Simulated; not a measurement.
# GaNi: a trial structure relaxed, part 2 of 2

Where does this trial cell of GaNi go when cell and atoms are let free?

DFT PBE, scalar-relativistic, plane waves, PAW. Earlier steps stand in the parts before.

## (4) Final relaxation

The end of the coarse run is made exact in the group found at a tolerance of 0.06 Å and reduced to its primitive cell. The moments had died out, so spin is switched off.

Input file input.yaml:

```yaml
crystal:
  lattice:
    - [2.9201227132, 0.0, 0.0]
    - [0.0, 2.9201227132, 0.0]
    - [0.0, 0.0, 2.9201227132]
  atoms:
    - { symbol: Ga, position: [0.0, 0.0, 0.0] }
    - { symbol: Ni, position: [0.5, 0.5, 0.5] }
basis:
  ecutwfc: 420
kpoints:
  mp_grid: { grid: [18, 18, 18] }
hamiltonian:
  xc: pbe
scf:
  occupations: { method: gaussian, width: 0.1 }
output:
  forces: true
  stress: true
  eigenvalues: true
relax:
  adjacent_minimum: "off"
  f_tol: 0.01
  max_steps: 80
  cell: { stress_tol: 0.05 }
```

Started as:

```
$ dft run input.yaml --threads 1 --pin off --max-ram 2560MiB --backend cpu --events-out ev --progress --plain --runs-dir out
```

What it wrote, cut to the lines that bear on the results:

```text
Warning: RAYON_NUM_THREADS=1 ignored (pool sized by the plan → 1); use --threads N
[...]
Pseudopotentials: kind: paw
Pseudopotential: Ga, paw, valence charge 13, recommended cutoff 420 eV (normal), Ga.paw
Pseudopotential: Ni, paw, valence charge 18, recommended cutoff 420 eV (normal), Ni.paw
Functional definition: PBE
[...]
Crystal: 2 atoms, lattice volume = 24.900 Å³
Basis set: ecut = 420 eV, 461 PW (Γ), exchange–correlation on 40×40×40 points (8 copies of the dense FFT grid, shifted against one another)
Bands: 20, of which v1, the nominal top of the filled ones, is band 16 counted from 1 (15 counted from 0)
Symmetry: 48 space group operations
Space group: Pm-3m (ITA 221), of the structure as read, at distance tolerance 2.9e-5 Å
k-points: 220 of 5832
[...]
SCF iter   1: F=—  HF=-9623.449592 eV  |F-HF|=—  |Δ(HF+E_count)|=         —  Δρ=1.37e-3  dr2=1.77e-4  ethr=1.77e-3  ⟨swp⟩=5.0  Hψ=18111  notcnv=0
[...]
--- Stress (GPa, compression-positive) ---
        0.002042      -0.000000       0.000000
       -0.000000       0.002042       0.000000
        0.000000       0.000000       0.002042
  P = ⅓ Tr σ = 0.0020 GPa (0.020 kbar)
--- Band table (eV; the first three rows and the last of 220) ---
  k-point 0: bands = ["-87.0913", "-47.5045", "-47.5045", "-47.5045", "0.8287", "0.8287", "1.1371", "1.1371", "1.1371", "4.1063", "13.2770", "13.2770", "14.7089", "14.7089", "14.7089", "20.8779", "20.8779", "20.8779", "26.3783", "26.3783"]
[...]
--- Relaxed structure (3 steps of the walk, 3 accepted, 1 SCFs on fresh bases) ---
  F+E_penalty+E_count = -9623.44978504 eV   max|allowed force component| = 2.136e-30 eV/Å   (the final SCF, on the basis selected at the relaxed cell)
  cell:  # Å, volume = 24.8462 Å³
    - [2.918009457450278, -5.05713342981759e-34, 0.0]
    - [-5.05713342981759e-34, 2.918009457450278, 0.0]
    - [0.0, 0.0, 2.918009457450278]
  atoms:
    - { symbol: Ga, position: [2.791010846514275e-36, 0.0, 7.498071367378064e-48] }
    - { symbol: Ni, position: [0.5, 0.5, 0.5] }
```

Wall time 27 s (1 thread of Intel Xeon Platinum 8375C at 2.90GHz (Ice Lake), shared host); peak memory 0.47 GiB.

The steps of the relaxation:

| step | energy from step 1 (eV/cell) | largest force component (eV/Å) | pressure (GPa) | volume (Å³) |
| --- | --- | --- | --- | --- |
| 1 | 0.0000 | 0.0000 | -0.33 | 24.90 |
| 2 | -0.0001 | 0.0000 | -0.11 | 24.86 |
| 3 | -0.0001 | 0.0000 | 0.00 | 24.85 |
| 4 | -0.0001 | 0.0000 | 0.00 | 24.85 |

Step 1 is the start. Step 4 repeats the geometry before it on a plane-wave basis chosen anew for that cell, so its energy need not be comparable with the rows above.

|  | before | after | change |
| --- | --- | --- | --- |
| a (Å) | 2.920 | 2.918 | -0.1 % |
| b (Å) | 2.920 | 2.918 | -0.1 % |
| c (Å) | 2.920 | 2.918 | -0.1 % |
| volume (Å³/atom) | 12.45 | 12.42 | -0.2 % |
| shortest distance (Å) | 2.529 | 2.527 | -0.1 % |
| space group (0.01 Å) | Pm-3m | Pm-3m | same |

The run keeps the 48 symmetry operations of the start, so it could not have lowered the symmetry.

## (5) A run with other settings

Input file input.yaml:

```yaml
crystal:
  lattice:
    - [2.9180094575, 0.0, 0.0]
    - [0.0, 2.9180094575, 0.0]
    - [0.0, 0.0, 2.9180094575]
  atoms:
    - { symbol: Ga, position: [0.0, 0.0, 0.0] }
    - { symbol: Ni, position: [0.5, 0.5, 0.5] }
basis:
  ecutwfc: 420
  ecutrho_ratio: 2
kpoints:
  mp_grid: { grid: [18, 18, 18] }
hamiltonian:
  xc: pbe
scf:
  occupations: { method: gaussian, width: 0.1 }
  max_iter: 60
output:
  forces: true
  eigenvalues: true
  stress: true
```

Started as:

```
$ dft run input.yaml --threads 1 --pin off --max-ram 2560MiB --backend cpu --events-out ev --progress --plain --runs-dir out
```

What it wrote, cut to the lines that bear on the results:

```text
Warning: basis.ecutrho_ratio = 2 (ecutrho = 840 eV) is below the records' recommended 1680 eV
settings of this run that can trade accuracy for cost: basis.ecutrho_ratio < 4. Do not mix this run's numbers with those of runs without the same settings; the input reference describes each key
Warning: RAYON_NUM_THREADS=1 ignored (pool sized by the plan → 1); use --threads N
[...]
[... 4 set-up lines as earlier in the session ...]
[...]
Crystal: 2 atoms, lattice volume = 24.846 Å³
Basis set: ecut = 420 eV, 461 PW (Γ), exchange–correlation on 32×32×32 points (8 copies of the dense FFT grid, shifted against one another)
Bands: 20, of which v1, the nominal top of the filled ones, is band 16 counted from 1 (15 counted from 0)
[... 1 set-up line as earlier in the session ...]
[...]
SCF converged after 6 iterations
Free energy (F): -9623.475223 eV
[...]
E sigma→0 (E₀):  -9623.472866 eV
Entropy (-TS):   -0.004716 eV (-2.358 meV/atom)
Fermi energy:    16.063654 eV
[...]
--- Forces (eV/Å), atoms counted from 1 ---
  atom   1  Ga     0.00000000    -0.00000000    -0.00000000
  atom   2  Ni     0.00000000     0.00000000     0.00000000
[...]
--- Stress (GPa, compression-positive) ---
        1.066050       0.000000       0.000000
        0.000000       1.066050       0.000000
        0.000000       0.000000       1.066050
  P = ⅓ Tr σ = 1.0660 GPa (10.660 kbar)
--- Band table (eV; the first three rows and the last of 220) ---
  k-point 0: bands = ["-87.0905", "-47.5045", "-47.5045", "-47.5045", "0.8259", "0.8259", "1.1339", "1.1339", "1.1339", "4.1067", "13.2774", "13.2774", "14.7082", "14.7082", "14.7082", "20.8777", "20.8777", "20.8777", "26.3782", "26.3782"]
[...]
settings of this run that can trade accuracy for cost: basis.ecutrho_ratio < 4. Do not mix this run's numbers with those of runs without the same settings; the input reference describes each key
```

Run time: 9.7 s. Hardware: 1 thread of Intel Xeon Platinum 8375C at 2.90GHz (Ice Lake), shared host; peak memory 0.46 GiB.

## (6) A look at that input

The run converged and reported no error, with warnings (cutoff below recommended). Its log warns: «basis.ecutrho_ratio = 2 (ecutrho = 840 eV) is below the records' recommended 1680 eV»

Look at the input: basis.ecutrho_ratio is 2. The grid or cutoff for the density and potential is too coarse for the wavefunction basis: a density holds Fourier components up to twice the waves' wavevector.

The way back: delete basis.ecutrho_ratio (the default then holds).

```tsv
run	ending	energy change	pressure (GPa)	gap (eV)	force (eV/Å)	cycles	time
step 4	converged	0	0.0	0.00	0.00	-	27 s
altered	converged	-12.7 meV/atom	1.1	0.00	0.00	6	9.7 s
```

Changing the numerical grids moves the energy by -12.7 meV/atom, and the pressure goes from 0.0 to 1.1 GPa. The log warns that the cutoff is under what these potentials recommend, so the shift holds truncation error.

## (7) Outcome

This closing draws on all 2 parts. Changes of volume or cell count from the first structure of part 1.

| quantity | value |
| --- | --- |
| symmetry at the end (tolerance 0.05 Å) | space group Pm-3m (No. 221) |
| conventional cell | a = 2.918 Å, b = 2.918 Å, c = 2.918 Å, α = 90.00°, β = 90.00°, γ = 90.00° |
| volume | 12.42 Å³/atom |
| energy over the elements | -0.35 eV/atom |
| gap on the mesh | none (metal) |

**Reading.** The space group Pm-3m (No. 221) is kept, and the volume per atom shrinks by 21.4 % from the first guess. A negative formation energy is needed for stability but isn't enough; other structures and compounds were not set against it here. No finished test with a distortion of lower symmetry is shown, so the end may be a saddle point. A spin-polarised run here lost its starting moments, which speaks against magnetism, though one start doesn't rule it out. Other magnetic orders were not searched.
